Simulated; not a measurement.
# An interface of Pt on GaN, part 2 of 2

The task, for GaN: build the interface, and read its line-up and energy.

DFT PBE, scalar-relativistic, plane waves, PAW. Earlier steps stand in the parts before.

## 4. The substrate alone at its places in the stack

The COD entry's cell or inner coordinates are ideal or old and differ from later refinements, so a difference from it is no clean test against experiment.

input.yaml reads:

```yaml
crystal:
  lattice:
    - [5.5744824363, 0.0, 0.0]
    - [-2.7872412181, 4.8276434027, 0.0]
    - [0.0, 0.0, 30.7783952948]
  atoms:
    - { symbol: "N", position: [0.3335114095, 0.3330804095, 0.2524608966] }
    - { symbol: "N", position: [0.6668454474, -0.0002515408, 0.2524579862] }
    - { symbol: "N", position: [0.0001793213, 0.66641462, 0.2523150535] }
    - { symbol: Ga, position: [0.0001755245, 0.3332111345, 0.2637112503] }
    - { symbol: Ga, position: [0.3333822871, -0.0003853022, 0.2637109792] }
    - { symbol: Ga, position: [0.6669785318, 0.6664177192, 0.2637100336] }
    - { symbol: "N", position: [0.0001813282, 0.3333638908, 0.3320365668] }
    - { symbol: "N", position: [0.3332251795, -0.0005458508, 0.332035966] }
    - { symbol: "N", position: [0.6671351873, 0.6664080927, 0.3320347738] }
    - { symbol: Ga, position: [0.3335170412, 0.3330778512, 0.3500308509] }
    - { symbol: Ga, position: [0.6668462397, -0.0002608046, 0.3500342749] }
    - { symbol: Ga, position: [0.000178246, 0.6664097552, 0.3502835485] }
    - { symbol: "N", position: [0.3335241571, 0.3330761776, 0.4156327667] }
    - { symbol: "N", position: [0.6668475936, -0.0002697829, 0.4156382169] }
    - { symbol: "N", position: [0.0001775044, 0.6664061009, 0.4161267601] }
    - { symbol: Ga, position: [0.0002029757, 0.3316375091, 0.4356189652] }
    - { symbol: Ga, position: [0.3349506071, 0.0011907202, 0.4356196882] }
    - { symbol: Ga, position: [0.665395755, 0.6663851369, 0.4356240848] }
    - { symbol: "N", position: [0.0001800244, 0.3314358519, 0.5007177824] }
    - { symbol: "N", position: [0.3351518607, 0.001344452, 0.5007214707] }
    - { symbol: "N", position: [0.6652380432, 0.6664096746, 0.500733833] }
    - { symbol: Ga, position: [0.3334894685, 0.3330187345, 0.5236961899] }
    - { symbol: Ga, position: [0.6668904395, -0.0002284411, 0.5237132793] }
    - { symbol: Ga, position: [0.0002020573, 0.6663896447, 0.5204629582] }
basis:
  ecutwfc: 420
kpoints:
  mp_grid: { grid: [9, 9, 1] }
hamiltonian:
  xc: pbe
scf:
  occupations: { method: gaussian, width: 0.1 }
output:
  forces: true
  stress: true
  eigenvalues: true
  write_density: true
  write_potential: true
  elf: true
  volumetric_format: npy
efield:
  axis: 3
  dipole_correction: true
  ramp_width: 0.04
```

Run with:

```sh
> dft run input.yaml --threads 8 --pin off --max-ram 20480MiB --backend cpu --events-out ev --progress --plain --runs-dir out
```

The program printed, cut to the lines that bear on the results:

```text
[...]
WARN: The output density's exchange-correlation potential varies sharply where the density is thin. Do not read a vacuum level from v_tot or v_xc, or from such a field of the output density. On a cell that repeats whose density bears no net charge and no dipole along the vacuum's axis use [...]
SCF converged after 16 iterations
Free energy (F): -50005.922578 eV
[...]
E sigma→0 (E₀):  -50005.851051 eV
Entropy (-TS):   -0.143055 eV (-5.961 meV/atom)
Fermi energy:    0.001425 eV
Dipole field:    D = 0.077031 V/Å  (p = 0.352607 e·Å, saw-weighted, corrected)
Work function:   Φ+ = 3.9873 eV   Φ− = 6.3582 eV
Levels:          The Fermi level and band energies are counted from a zero that moves with the ramp; work functions are not
[...]
--- Forces (eV/Å), atoms counted from 1 ---
  atom   1  N     -0.00002906     0.00001572     0.04675095
  atom   2  N      0.00001508     0.00001567     0.04683096
  atom   3  N      0.00003719    -0.00004495     0.04812348
  atom   4  Ga    -0.00030378     0.00071412    -0.11644504
  atom   5  Ga    -0.00045547    -0.00068157    -0.11645576
  atom   6  Ga     0.00081343    -0.00011011    -0.11644362
  atom   7  N      0.00007422    -0.00082425     0.31340510
  atom   8  N      0.00068471     0.00053526     0.31344647
[...]
--- Stress (GPa, compression-positive) ---
        0.579578      -0.000073      -0.000308
       -0.000073       0.579980       0.000208
       -0.000308       0.000208       0.319430
  P = ⅓ Tr σ = 0.4930 GPa (4.930 kbar)
--- Band table (eV; the first three rows and the last of 41) ---
[...]
```

Wall time 1.7 min (8 threads of Intel Xeon Platinum 8488C (Sapphire Rapids), shared host); peak memory 5.8 GiB.

This gives work function 3.99 eV (top face), 6.36 eV (bottom face); dipole along +c 0.353 e·Å per cell.

## 5. The film alone at its places in the stack

input.yaml reads:

```yaml
crystal:
  lattice:
    - [5.5744824363, 0.0, 0.0]
    - [-2.7872412181, 4.8276434027, 0.0]
    - [0.0, 0.0, 30.7783952948]
  atoms:
    - { symbol: Pt, position: [0.5034956412, 0.1686059692, 0.5991792292] }
    - { symbol: Pt, position: [0.0009160414, 0.1634205978, 0.5991799414] }
    - { symbol: Pt, position: [0.4982071923, 0.6659746648, 0.5991903743] }
    - { symbol: Pt, position: [0.0008292197, 0.6660144862, 0.6018723282] }
    - { symbol: Pt, position: [0.3342469818, 0.3325654851, 0.6763079463] }
    - { symbol: Pt, position: [0.8331466433, 0.3307910387, 0.6773719507] }
    - { symbol: Pt, position: [0.3360239886, 0.83323426, 0.6773726369] }
    - { symbol: Pt, position: [0.8335774765, 0.8336600021, 0.6773741881] }
    - { symbol: Pt, position: [0.1678866434, 0.4983991851, 0.7531519914] }
    - { symbol: Pt, position: [0.6671955021, 0.4989008674, 0.7531538902] }
    - { symbol: Pt, position: [0.1683862205, 0.9995886167, 0.753149592] }
    - { symbol: Pt, position: [0.6678249938, 0.9989662989, 0.7538193829] }
basis:
  ecutwfc: 420
kpoints:
  mp_grid: { grid: [9, 9, 1] }
hamiltonian:
  xc: pbe
scf:
  occupations: { method: gaussian, width: 0.1 }
output:
  forces: true
  stress: true
  eigenvalues: true
  write_density: true
  write_potential: true
  elf: true
  volumetric_format: npy
efield:
  axis: 3
  dipole_correction: true
  ramp_width: 0.04
```

Run with:

```sh
> dft run input.yaml --threads 8 --pin off --max-ram 20480MiB --backend cpu --events-out ev --progress --plain --runs-dir out
```

The program printed, cut to the lines that bear on the results:

```text
[...]
WARN: The output density's exchange-correlation potential varies sharply where the density is thin. Do not read a vacuum level from v_tot or v_xc, or from such a field of the output density. On a cell that repeats whose density bears no net charge and no dipole along the vacuum's axis use [...]
SCF converged after 11 iterations
Free energy (F): -150271.208843 eV
[...]
E sigma→0 (E₀):  -150271.135893 eV
Entropy (-TS):   -0.145900 eV (-12.158 meV/atom)
Fermi energy:    0.454465 eV
Dipole field:    D = 0.000277 V/Å  (p = 0.001266 e·Å, saw-weighted, corrected)
Work function:   Φ+ = 5.8757 eV   Φ− = 5.8842 eV
Levels:          The Fermi level and band energies are counted from a zero that moves with the ramp; work functions are not
[...]
--- Forces (eV/Å), atoms counted from 1 ---
  atom   1  Pt    -0.03400969    -0.08562107     0.29903708
  atom   2  Pt    -0.06054824     0.07060829     0.29912109
  atom   3  Pt     0.09159763     0.01635129     0.29795033
  atom   4  Pt     0.00070297    -0.00007025     0.00050958
  atom   5  Pt     0.00131078    -0.00096014    -0.06838632
  atom   6  Pt     0.01498548     0.04129858    -0.18285225
  atom   7  Pt    -0.04239791    -0.00975972    -0.18269079
  atom   8  Pt     0.03071873    -0.03308572    -0.18266369
[...]
--- Stress (GPa, compression-positive) ---
       -3.524003       0.000514      -0.000006
        0.000514      -3.523250      -0.000024
       -0.000006      -0.000024      -0.543887
  P = ⅓ Tr σ = -2.5304 GPa (-25.304 kbar)
--- Band table (eV; the first three rows and the last of 41) ---
[...]
```

It took 73 s on 8 threads of Intel Xeon Platinum 8488C (Sapphire Rapids), shared host; peak memory 5.6 GiB.

Read from this run: work function 5.88 eV.

## 6. Line-up and energies

| quantity | value |
| --- | --- |
| distance across the interface | 2.32 Å |
| slope of the mean potential in base and film | -0.141, -0.113 eV/Å |
| excess energy, interface and two free faces | 5.00 J/m² |
| work of separation, rigid parts | 3.44 J/m² |

## 7. Outcome

This closing draws on all 2 parts.

| quantity | value |
| --- | --- |
| excess energy, interface and two free faces (shift (0.5, 0.5)) | 5.00 J/m² |
| work of separation, rigid parts (shift (0.5, 0.5)) | 3.44 J/m² |

The running mean of the potential is not flat in the middle of the layers, so no offset or barrier is read from so thin a stack. Against the base's bulk and the strained film's bulk the cell costs 5.00 J/m² for the interface and two free faces. Pulling the frozen parts apart takes 3.44 J/m². Spin-orbit coupling is left out for Pt. Spin polarisation is off in the runs that give these values; a magnetic solution could lie lower.
